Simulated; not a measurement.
# Al2O3: Mo on a Al site, part 2 of 4

What does Mo on a Al site do to the electrons of Al2O3 (Cmc2_1 host)? The defect is relaxed in a supercell and its densities are compared with the perfect crystal's.

DFT PBE, scalar-relativistic, plane waves, PAW. The steps go on from the part before.

### Step 3. Relaxing the defect cell

Atoms within 3.2 Å of the site are nudged at random by about 0.03 Å, and the nearest get small starting moments, so that symmetry and spin can break.

input.yaml reads:

```yaml
crystal:
  lattice:
    - [4.835558, 2.752169, 4.924533]
    - [4.835559, -2.752169, -4.924533]
    - [-4.835559, 8.256506, -4.924533]
  atoms:
    - { symbol: Mo, position: [0.9861895048, 0.3664713454, 0.6866384417], spin: 0.5 }
    - { symbol: Al, position: [0.484547, 0.36596, 0.186816] }
    - { symbol: Al, position: [0.234547, 0.86596, 0.436816] }
    - { symbol: Al, position: [0.734547, 0.86596, 0.936816] }
    - { symbol: Al, position: [0.320855, 0.702268, 0.686816] }
    - { symbol: Al, position: [0.820855, 0.702268, 0.186816] }
    - { symbol: Al, position: [0.5766866822, 0.2092177465, 0.4393835714] }
    - { symbol: Al, position: [0.0717877298, 0.1976298002, 0.9384013836] }
    - { symbol: Al, position: [0.0160602891, 0.6191074244, 0.9752529666] }
    - { symbol: Al, position: [0.520031, 0.61596, 0.472298] }
    - { symbol: Al, position: [0.2687125515, 0.1168700539, 0.7248226134] }
    - { symbol: Al, position: [0.770031, 0.11596, 0.222298] }
    - { symbol: Al, position: [0.356339, 0.952268, 0.972298] }
    - { symbol: Al, position: [0.8614803047, 0.9529737694, 0.4767694276] }
    - { symbol: Al, position: [0.6048710312, 0.4488488094, 0.7213529903] }
    - { symbol: Al, position: [0.106339, 0.452268, 0.222298] }
    - { symbol: O, position: [0.481838, 0.255424, 0.737263] }
    - { symbol: O, position: [0.981838, 0.255424, 0.237263] }
    - { symbol: O, position: [0.731838, 0.755424, 0.487263] }
    - { symbol: O, position: [0.231838, 0.755424, 0.987263] }
    - { symbol: O, position: [0.8653270648, 0.4765529838, 0.7926069007], spin: 0.5 }
    - { symbol: O, position: [0.365742, 0.485125, 0.293094] }
    - { symbol: O, position: [0.115742, 0.985125, 0.543094] }
    - { symbol: O, position: [0.615742, 0.985125, 0.043094] }
    - { symbol: O, position: [0.307969, 0.927352, 0.793094] }
    - { symbol: O, position: [0.807969, 0.927352, 0.293094] }
    - { symbol: O, position: [0.557969, 0.427352, 0.543094] }
    - { symbol: O, position: [0.057969, 0.427352, 0.043094] }
    - { symbol: O, position: [0.860792, 0.735125, 0.038145] }
    - { symbol: O, position: [0.360792, 0.735125, 0.538145] }
    - { symbol: O, position: [0.1160424127, 0.2359425608, 0.7893222504], spin: 0.5 }
    - { symbol: O, position: [0.610792, 0.235125, 0.288145] }
    - { symbol: O, position: [0.303019, 0.177352, 0.038145] }
    - { symbol: O, position: [0.81317417, 0.1825822999, 0.5441351627], spin: 0.5 }
    - { symbol: O, position: [0.553019, 0.677352, 0.788145] }
    - { symbol: O, position: [0.053019, 0.677352, 0.288145] }
    - { symbol: O, position: [0.887737, 0.005424, 0.893161] }
    - { symbol: O, position: [0.387737, 0.005424, 0.393161] }
    - { symbol: O, position: [0.13054222, 0.5037350766, 0.6410050008], spin: 0.5 }
    - { symbol: O, position: [0.637737, 0.505424, 0.143161] }
magnetization:
  spin_polarized: true
basis:
  ecutwfc: 420
  fft_grid_basis: typed
kpoints:
  mp_grid: { grid: [2, 2, 2] }
hamiltonian:
  xc: pbe
  pseudopotentials: { kind: paw }
scf:
  occupations: { method: gaussian, width: 0.05 }
output:
  forces: true
  stress: false
  eigenvalues: false
  bader: false
  write_density: false
  volumetric_format: npy
  populations: true
relax:
  adjacent_minimum: "off"
  max_steps: 30
  f_tol: 0.05
```

Launch:

```console
$ dft run input.yaml --threads 4 --pin off --max-ram 10240MiB --backend cpu --events-out ev --progress --plain --runs-dir out
```

Log:

```text
settings of this run that can trade accuracy for cost: output.eigenvalues: false. Do not mix this run's numbers with those of runs without the same settings; the input reference describes each key
Warning: RAYON_NUM_THREADS=4 ignored (pool sized by the plan → 4); use --threads N
Engine: dft, x86_64-unknown-linux-gnu
Pseudopotentials: kind: paw
Pseudopotential: Mo, paw, valence charge 14, recommended cutoff 420 eV (normal), Mo.paw
Pseudopotential: Al, paw, valence charge 3, recommended cutoff 420 eV (normal), Al.paw
Pseudopotential: O, paw, valence charge 6, recommended cutoff 420 eV (normal), O.paw
Functional definition: PBE
  parameter kappa = 0.804
  parameter beta = 0.06672455060314922
  exchange = pbe_x(kappa = kappa, mu = beta*pi^2/3)
  correlation = pbe_c(beta = beta)
Crystal: 40 atoms, lattice volume = 524.296 Å³
Basis set: ecut = 420 eV, 10237 PW (Γ), exchange–correlation on 100×100×144 points (8 copies of the dense FFT grid, shifted against one another)
Bands: 143, of which v1, the nominal top of the filled ones, is band 102 counted from 1 (101 counted from 0)
Symmetry: 1 space group operations
Space group: P1 (ITA 1), of the structure as read, at distance tolerance 8.1e-5 Å
Magnetic group: BNS 1.1 (UNI 1), of the structure as read, at distance tolerance 8.1e-5 Å
k-points: 8
Non-local potential: Mo, projectors of the file, l = 0: 3, l = 1: 2, l = 2: 2, l = 3: 1
Non-local potential: Al, projectors of the file, l = 0: 2, l = 1: 2, l = 2: 1
Non-local potential: O, projectors of the file, l = 0: 2, l = 1: 2, l = 2: 1
PAW form: soft (Blöchl's): semilocal exchange-correlation on the pseudo side does not see the compensation charge
PAW one-centre angular grid: Mo, 590 points (default); XC on 64 Gauss nodes
PAW one-centre angular grid: Al, 110 points (default); XC on 64 Gauss nodes
PAW one-centre angular grid: O, 110 points (default); XC on 64 Gauss nodes
Initial density: superposition of atomic densities (chi_scale 0.1, normalization cell, long waves kept (reshape's long-wave potential 0.24 eV rms))
Starting moments: Σ|m| = 2.5 μB on 5 of 40 sites
Initial wavefunctions: pseudopotential atomic-orbital guess
Functional: x = pbe(κ = 0.804, μ = 0.2195149727645171), c = pbe(β = 0.06672455060314922)
SCF iter   1: F=—  HF=-26686.919876 eV  |F-HF|=—  |Δ(HF+E_count)|=         —  Δρ=5.95e-2 (↑5.85e-2 ↓5.95e-2)  dr2=7.41e1  dr2_m=6.15e-1  M=1.519 μB ∫|m|=1.579 μB  β_m=0.30  ethr=3.10e-3  ⟨swp⟩=5.8  Hψ=9203  notcnv=0  defer=325
Mixer restart at iter 1: flushing history
preconditioner: auto → Kerker (q_TF=auto, 2.329 Å⁻¹)  [metal: Δε(μ)=0.029 eV  Ē_g=12.516 eV  σ=0.050 eV  W_gap=0.31  n_scr=110 (ndim 8)  ℏωp=19.7 eV  f_vac=0.037  D(μ)=8.13/eV (n_scr^D=32)]
spin=Collinear: Kerker preconditioning applied to the charge; magnetization (m = ρ↑ − ρ↓) channel mixes plain (no charge-response kernel on spin).
SCF iter   2: F=—  HF=-26679.679281 eV  |F-HF|=—  |Δ(HF+E_count)|=    7.24e0  Δρ=3.30e-2 (↑3.14e-2 ↓3.30e-2)  dr2=2.41e1  dr2_m=3.72e-1  M=1.500 μB ∫|m|=1.548 μB  β_m=0.46  ethr=3.10e-3  ⟨swp⟩=2.3  Hψ=4461  notcnv=0  defer=540
SCF iter   3: F=—  HF=-26682.964445 eV  |F-HF|=—  |Δ(HF+E_count)|=    3.29e0  Δρ=1.49e-2 (↑1.36e-2 ↓1.49e-2)  dr2=3.58e0  dr2_m=7.54e-2  M=1.472 μB ∫|m|=1.492 μB  β_m=0.73  ethr=3.10e-3  ⟨swp⟩=3.0  Hψ=4319  notcnv=0  defer=540
SCF iter   4: F=—  HF=-26683.920343 eV  |F-HF|=—  |Δ(HF+E_count)|=   9.56e-1  Δρ=3.00e-3 (↑3.00e-3 ↓2.78e-3)  dr2=3.61e-1  dr2_m=2.52e-3  M=1.498 μB ∫|m|=1.528 μB  β_m=0.87  ethr=1.77e-3  ⟨swp⟩=2.1  Hψ=3921  notcnv=0  defer=548
SCF iter   5: F=—  HF=-26684.046949 eV  |F-HF|=—  |Δ(HF+E_count)|=   1.27e-1  Δρ=2.22e-3 (↑1.70e-3 ↓2.22e-3)  dr2=8.33e-2  dr2_m=1.98e-3  M=1.551 μB ∫|m|=1.596 μB  β_m=0.93  ethr=1.78e-4  ⟨swp⟩=3.1  Hψ=4141  notcnv=0  defer=544
SCF iter   6: F=—  HF=-26684.088477 eV  |F-HF|=—  |Δ(HF+E_count)|=         —  Δρ=1.55e-3 (↑1.19e-3 ↓1.55e-3)  dr2=3.66e-2  dr2_m=1.66e-3  M=1.619 μB ∫|m|=1.665 μB  β_m=0.93  ethr=4.10e-5  ⟨swp⟩=2.0  Hψ=3992  notcnv=0  defer=544
SCF iter   7: F=—  HF=-26684.090119 eV  |F-HF|=—  |Δ(HF+E_count)|=   1.64e-3  Δρ=5.87e-4 (↑5.70e-4 ↓5.87e-4)  dr2=9.02e-3  dr2_m=5.84e-5  M=1.619 μB ∫|m|=1.668 μB  β_m=0.92  ethr=1.80e-5  ⟨swp⟩=2.1  Hψ=4090  notcnv=0  defer=540
SCF iter   8: F=—  HF=-26684.091643 eV  |F-HF|=—  |Δ(HF+E_count)|=   1.52e-3  Δρ=3.63e-4 (↑2.89e-4 ↓3.63e-4)  dr2=3.96e-3  dr2_m=6.71e-5  M=1.606 μB ∫|m|=1.655 μB  β_m=0.96  ethr=4.44e-6  ⟨swp⟩=2.1  Hψ=3887  notcnv=0  defer=538
SCF iter   9: F=—  HF=-26684.092694 eV  |F-HF|=—  |Δ(HF+E_count)|=   1.05e-3  Δρ=2.15e-4 (↑1.61e-4 ↓2.15e-4)  dr2=1.83e-3  dr2_m=2.76e-5  M=1.597 μB ∫|m|=1.646 μB  β_m=0.98  ethr=1.95e-6  ⟨swp⟩=2.4  Hψ=3897  notcnv=0  defer=538
SCF iter  10: F=—  HF=-26684.092927 eV  |F-HF|=—  |Δ(HF+E_count)|=   2.33e-4  Δρ=1.35e-4 (↑1.15e-4 ↓1.35e-4)  dr2=3.80e-4  dr2_m=1.37e-5  M=1.603 μB ∫|m|=1.651 μB  β_m=0.90  ethr=9.03e-7  ⟨swp⟩=2.0  Hψ=3707  notcnv=0  defer=538
SCF iter  11: F=—  HF=-26684.092934 eV  |F-HF|=—  |Δ(HF+E_count)|=   7.26e-6  Δρ=1.25e-4 (↑5.36e-5 ↓1.25e-4)  dr2=1.64e-4  dr2_m=1.99e-5  M=1.608 μB ∫|m|=1.655 μB  β_m=0.95  ethr=1.87e-7  ⟨swp⟩=2.0  Hψ=3759  notcnv=0  defer=538
SCF iter  12: F=—  HF=-26684.092962 eV  |F-HF|=—  |Δ(HF+E_count)|=   2.81e-5  Δρ=5.63e-5 (↑3.54e-5 ↓5.63e-5)  dr2=5.38e-5  dr2_m=2.39e-6  M=1.609 μB ∫|m|=1.656 μB  β_m=0.97  ethr=8.10e-8  ⟨swp⟩=2.0  Hψ=3919  notcnv=0  defer=538
SCF iter  13: F=—  HF=-26684.092969 eV  |F-HF|=—  |Δ(HF+E_count)|=   6.51e-6  Δρ=6.57e-5 (↑2.58e-5 ↓6.57e-5)  dr2=5.54e-5  dr2_m=4.59e-6  M=1.607 μB ∫|m|=1.654 μB  β_m=0.99  ethr=2.65e-8  ⟨swp⟩=1.6  Hψ=6293  notcnv=0
SCF iter  14: F=-26684.092964 eV  HF=-26684.092970 eV  |F-HF|=6.61e-6  |Δ(HF+E_count)|=   1.81e-6  Δρ=2.88e-5 (↑1.14e-5 ↓2.88e-5)  dr2=1.22e-5  dr2_m=8.58e-7  M=1.609 μB ∫|m|=1.655 μB  ethr=2.65e-8  ⟨swp⟩=3.6  Hψ=5628  notcnv=0
SCF 1 converged in 14 iterations: F = -26684.092964 eV  dr2 = 1.22e-5
relax step   1: F+E_penalty+E_count = -26684.09296388 eV  Δ(F+E_penalty+E_count) = +0.000e0 eV  max|allowed force component| = 9.549e0 eV/Å  Δτ_max = 0.0000 Å  (14 SCF iters, dr2 threshold 6.25e-5 eV, accepted)
[... 20 lines left out ...]
relax step   2: F+E_penalty+E_count = -26687.41417464 eV  Δ(F+E_penalty+E_count) = -3.321e0 eV  max|allowed force component| = 2.913e0 eV/Å  Δτ_max = 0.1962 Å  (11 SCF iters, dr2 threshold 1.00e-4 eV, accepted)
[... 32 lines left out ...]
relax step   4: F+E_penalty+E_count = -26688.48278909 eV  Δ(F+E_penalty+E_count) = -1.540e-1 eV  max|allowed force component| = 9.386e-1 eV/Å  Δτ_max = 0.0978 Å  (10 SCF iters, dr2 threshold 3.98e-5 eV, accepted)
[... 36 lines left out ...]
relax step   6: F+E_penalty+E_count = -26688.57760818 eV  Δ(F+E_penalty+E_count) = -9.482e-2 eV  max|allowed force component| = 2.685e-1 eV/Å  Δτ_max = 0.0876 Å  (16 SCF iters, accepted)
[... 36 lines left out ...]
relax step   8: F+E_penalty+E_count = -26688.59327524 eV  Δ(F+E_penalty+E_count) = -2.424e-3 eV  max|allowed force component| = 1.404e-1 eV/Å  Δτ_max = 0.0627 Å  (13 SCF iters, accepted)
[... 38 lines left out ...]
relax step  10: F+E_penalty+E_count = -26688.59744407 eV  Δ(F+E_penalty+E_count) = -4.169e-3 eV  max|allowed force component| = 3.154e-2 eV/Å  Δτ_max = 0.0326 Å  (13 SCF iters, accepted)
SCF converged after 13 iterations
Magnetization: 1.0000 μB (102.0000 up, 101.0000 down)
Absolute magnetization: 1.0969 μB (∫|ρ↑−ρ↓|, with the PAW one-centre terms)
Spin contamination: 0.0088 ħ² per cell (⟨S²⟩ above its minimum at these occupations)
Per-site moments (μB) at R_I (Å): [(0.41573001931486603, 0.7430176616186317), (-2.2857323336874272e-6, 0.6972998214477647), (0.0001037027187373882, 0.6954206125297225), (5.621421264636193e-6, 0.6942767411723947), (0.00029328189718706455, 0.7173183679352034), (-2.8770860145084814e-7, 0.6975425268029161), (0.0012960109200883816, 0.6954965216628731), (-6.871758808569617e-5, 0.6957109129097954), (4.201817601108362e-5, 0.7006027700070105), (-4.64567165791879e-6, 0.6931544756516), (-0.0001707459844056572, 0.6962016361328948), (-4.869197053684805e-6, 0.6971121879595815), (-5.4284058746839735e-6, 0.6999085718386707), (0.0010808958737153552, 0.6939980401712199), (0.0002054872059634164, 0.6937413567933708), (2.7287826980759985e-6, 0.6963647367798144), (-0.00015291274171959723, 0.6937413567933708), (0.00014720180807753497, 0.6963647367798144), (0.0004140657654524425, 0.6931544756516), (-0.0009301638912889092, 0.6999085718386707), (0.008090117840263995, 0.7286664520195739), (8.922520653895567e-6, 0.7393248712667889), (0.004991748449457951, 0.7362769294516835), (-6.0469107288714085e-6, 0.7389819387043797), (0.00019257561325668532, 0.7256223721375059), (0.00017452604411228657, 0.7367237819053608), (0.0013759809726970739, 0.7373119638523372), (0.0001574269065970843, 0.7373546404479684), (-0.00028337092048702104, 0.7389088663636043), (-0.00016053892495207666, 0.7301584808902415), (0.014206003111530047, 0.7255383536466639), (0.00013839671441847023, 0.7380967016682515), (-0.0002868738545901814, 0.7373362321424104), (0.017921562534003812, 0.7362789251177747), (1.7885873998068907e-5, 0.7351346471431699), (7.518336470441496e-5, 0.7367124573074714), (0.00021888550312743215, 0.6942767411723947), (0.00011310131315648783, 0.6954206125297225), (0.009451334357698342, 0.7173183679352034), (2.164174724849675e-5, 0.6972998214477647)]
Free energy (F): -26688.597444 eV
Harris-Foulkes:  -26688.597444 eV  (|F-HF|=1.11e-8)
Internal energy: -26688.597444 eV  (E = F + TS)
E sigma→0 (E₀):  -26688.597444 eV
Fermi energy:    6.843975 eV
--- Per-component energies (eV) ---
  E_band       = -884.568081
  E_kinetic    = 5095.668829
  E_local      = -13448.616943  (includes V_loc(G=0)·N_el)
  E_nonlocal   = 1449.476375
  E_hartree    = 5024.132076
  E_xc         = -2571.803204
  E_vxc        = -2949.434289  (∫ρ·V_xc dr)
  E_paw        = -14027.808729  (= ΣΔE_a)
  E_vpaw       = -1079.983557  (= ΣTr[D̂ρ^β])
  E_aug_tail   = 0.060686  (compensation charges beyond the density's cutoff)
  E_ewald      = -8209.706534
  E_smearing   = -0.000000  (= −TS)
  E_closure    = -0.000000  (closes the sum)
  Σ components = -26688.597444   (vs F -26688.597444, Δ=0.00e0)
--- Forces (eV/Å), atoms counted from 1 ---
  atom   1  Mo     0.00203511     0.01828055    -0.01260550
  atom   2  Al     0.00266668    -0.00341898     0.00009151
  atom   3  Al    -0.00000884    -0.00498981     0.01018028
  atom   4  Al     0.00010237    -0.00280405     0.00229653
  atom   5  Al    -0.00715826     0.00400157     0.00989811
  atom   6  Al    -0.00189798    -0.00201692     0.00316832
  atom   7  Al     0.00218083     0.00223514     0.00119727
  atom   8  Al    -0.00831376     0.00131114     0.00715529
  atom   9  Al     0.00813275     0.00167094    -0.00753840
  atom  10  Al     0.00610167     0.00013354     0.00154155
  atom  11  Al    -0.00760715    -0.00027157    -0.00405223
  atom  12  Al    -0.00223519    -0.00567486     0.00150211
  atom  13  Al    -0.00638683     0.00196003     0.00278626
  atom  14  Al    -0.00655489     0.00260222    -0.00896302
  atom  15  Al     0.00700188     0.00137417     0.00230986
  atom  16  Al     0.00170986    -0.00056573    -0.00041012
  atom  17  O      0.00417899     0.00353449     0.00795191
  atom  18  O     -0.00047202     0.00200465    -0.00161093
  atom  19  O     -0.00350369     0.00384965     0.00625909
  atom  20  O     -0.00041113     0.00606255    -0.00517645
  atom  21  O      0.00995837    -0.00010444     0.01482744
  atom  22  O     -0.00181017    -0.00108160     0.00153401
  atom  23  O      0.00707452    -0.00199781    -0.01236946
  atom  24  O     -0.00079477     0.00521241    -0.00220804
  atom  25  O      0.00695737    -0.00436773    -0.01103325
  atom  26  O      0.00297070     0.00131765     0.00230289
  atom  27  O     -0.00030068    -0.00110308    -0.00450249
  atom  28  O      0.00234094    -0.00357577     0.00090404
  atom  29  O     -0.00156324     0.00065903    -0.00411028
  atom  30  O      0.00272636     0.00247173    -0.00330561
  atom  31  O      0.01076310    -0.03153469    -0.00472917
  atom  32  O      0.00084339     0.00371308    -0.00381910
  atom  33  O     -0.00137915     0.00109313     0.00094485
  atom  34  O      0.00854851     0.00160295     0.00187500
  atom  35  O     -0.00519977     0.00024295     0.00487746
  atom  36  O      0.00083989    -0.00013742    -0.00309955
  atom  37  O      0.00036220    -0.00169597     0.00214945
  atom  38  O     -0.00689130    -0.00087545    -0.00136213
  atom  39  O     -0.02794125    -0.00080850     0.00281025
  atom  40  O      0.00300916     0.00175763     0.00235771
  max |Σ_I F_I| component: 7.46e-5 eV/Å
--- Relaxed structure (10 steps of the walk, 8 accepted, 0 SCFs on fresh bases) ---
  F+E_penalty+E_count = -26688.59744407 eV   max|allowed force component| = 3.154e-2 eV/Å
  atoms:
    - { symbol: Mo, position: [1.0006890536212938, 0.3815113577382157, 0.6664634392353074] }
    - { symbol: Al, position: [0.48311700526047163, 0.3641023627625036, 0.18658842759337263] }
    - { symbol: Al, position: [0.2353656949816783, 0.8720498454234767, 0.4354497310632909] }
    - { symbol: Al, position: [0.7362949219775519, 0.8620857960759407, 0.9417620798257273] }
    - { symbol: Al, position: [0.3437107008515105, 0.735845998150938, 0.688150888741413] }
    - { symbol: Al, position: [0.8190790213371512, 0.6928703673586248, 0.18718651627091246] }
    - { symbol: Al, position: [0.5571733741671627, 0.19870798459862274, 0.43226705635556734] }
    - { symbol: Al, position: [0.06377846322766828, 0.2001521033238267, 0.9457242459004573] }
    - { symbol: Al, position: [0.025486777929678683, 0.6100042946544599, 0.9766250502928161] }
    - { symbol: Al, position: [0.5295434960878953, 0.6160821525366033, 0.4733729042192747] }
    - { symbol: Al, position: [0.2625696671585933, 0.13358618024908783, 0.7256970861220946] }
    - { symbol: Al, position: [0.7710431659563841, 0.11230420525547932, 0.22602795047362606] }
    - { symbol: Al, position: [0.35448346800222086, 0.9497011907793622, 0.97375679047029] }
    - { symbol: Al, position: [0.8570912100138255, 0.9390656891364741, 0.4706267001038368] }
    - { symbol: Al, position: [0.6084519986434016, 0.45040598112999214, 0.7242272789300157] }
    - { symbol: Al, position: [0.1074015450636597, 0.44842984236303385, 0.23260584073549773] }
    - { symbol: O, position: [0.4824707950151917, 0.25123259492877936, 0.7356251051712553] }
    - { symbol: O, position: [0.9911859258297522, 0.2474135646808146, 0.24887936943610411] }
    - { symbol: O, position: [0.7496213238430055, 0.7336833044903199, 0.4853899426689452] }
    - { symbol: O, position: [0.23469509854647963, 0.7369657000501046, 0.9749603429574453] }
    - { symbol: O, position: [0.8635245149629975, 0.4816362430457741, 0.8027831423794117] }
    - { symbol: O, position: [0.3687875876418957, 0.4879769782979021, 0.2960797032490481] }
    - { symbol: O, position: [0.11753308311191596, 0.985087971511071, 0.5453056637813085] }
    - { symbol: O, position: [0.6159410957394764, 0.9844587369896369, 0.04634249072869076] }
    - { symbol: O, position: [0.31289350416187967, 0.9425871676665626, 0.7980721058993545] }
    - { symbol: O, position: [0.8019726258430473, 0.9172693281476927, 0.29169515108383254] }
    - { symbol: O, position: [0.5492405304708868, 0.4244797162940871, 0.5432870916025853] }
    - { symbol: O, position: [0.055168855603469444, 0.4261745001733088, 0.05422670899952703] }
    - { symbol: O, position: [0.870653077698712, 0.7380280433800606, 0.04496164691132783] }
    - { symbol: O, position: [0.39084264824222525, 0.763486810419368, 0.5420793541681883] }
    - { symbol: O, position: [0.11535741156339477, 0.2462066299848601, 0.8068504620648713] }
    - { symbol: O, position: [0.6161837899063157, 0.24040121657041474, 0.2916102330503519] }
    - { symbol: O, position: [0.2946362267401311, 0.16806993898686948, 0.0473410710611286] }
    - { symbol: O, position: [0.7824107565157029, 0.15396538955269576, 0.528220732724523] }
    - { symbol: O, position: [0.549031050276444, 0.6758712821176958, 0.7909774842395864] }
    - { symbol: O, position: [0.04905572287750831, 0.6711203932940916, 0.2974842423607934] }
    - { symbol: O, position: [0.8797488702081211, -0.0015817008082430993, 0.8895179999321429] }
    - { symbol: O, position: [0.3629821886300372, 0.005033535781908027, 0.3714493207018344] }
    - { symbol: O, position: [0.12998230983054354, 0.5480938420066715, 0.6096548598489032] }
    - { symbol: O, position: [0.6308644032607195, 0.49441933120091186, 0.13269949784534177] }
--- Löwdin populations: 40 sites ---
  site symbol       q [e]    m [muB]
     0     Mo     12.8609     0.9027
     1     Al      1.6072    -0.0000
     2     Al      1.6060     0.0003
     3     Al      1.6117    -0.0001
     4     Al      1.6157     0.0029
     5     Al      1.6078    -0.0001
     6     Al      1.6272     0.0040
     7     Al      1.6202     0.0017
     8     Al      1.6251     0.0011
     9     Al      1.6113     0.0000
    10     Al      1.6736     0.0011
    11     Al      1.6119    -0.0001
    12     Al      1.6065    -0.0001
    13     Al      1.6304     0.0033
    14     Al      1.6281     0.0019
    15     Al      1.6101     0.0000
    16      O      6.8820    -0.0002
    17      O      6.8774     0.0001
    18      O      6.8796     0.0005
    19      O      6.8775    -0.0012
    20      O      6.7886     0.0116
    21      O      6.8577     0.0000
    22      O      6.8557     0.0051
    23      O      6.8557    -0.0000
    24      O      6.8569     0.0004
    25      O      6.8603     0.0002
    26      O      6.8559     0.0014
    27      O      6.8622     0.0003
    28      O      6.8553    -0.0003
    29      O      6.8557    -0.0002
    30      O      6.7828     0.0178
    31      O      6.8580     0.0001
    32      O      6.8556    -0.0003
    33      O      6.7562     0.0168
    34      O      6.8525     0.0000
    35      O      6.8547     0.0001
    36      O      6.8798     0.0003
    37      O      6.8787     0.0002
    38      O      6.6228     0.0162
    39      O      6.8756     0.0000
  spilling = 0.007926 (of n_electrons = 203.000000)
settings of this run that can trade accuracy for cost: output.eigenvalues: false. Do not mix this run's numbers with those of runs without the same settings; the input reference describes each key
```

Wall time 94 s (4 threads of AMD EPYC 9R45 (Zen 5), shared host); peak memory 2.4 GiB.

```
step  energy from step 1 (eV)  largest force component (eV/Å)
   1                    0.000                           9.549
   2                   -3.321                           2.913
   3                   -4.236                           0.762
   4                   -4.390                           0.939
   5                   -4.376                           0.398
   6                   -4.485                           0.268
   7                   -4.498                           0.080
   8                   -4.500                           0.140
   9                   -4.495                           0.188
  10                   -4.504                           0.032
```

(Continued in part 3 of 4.)
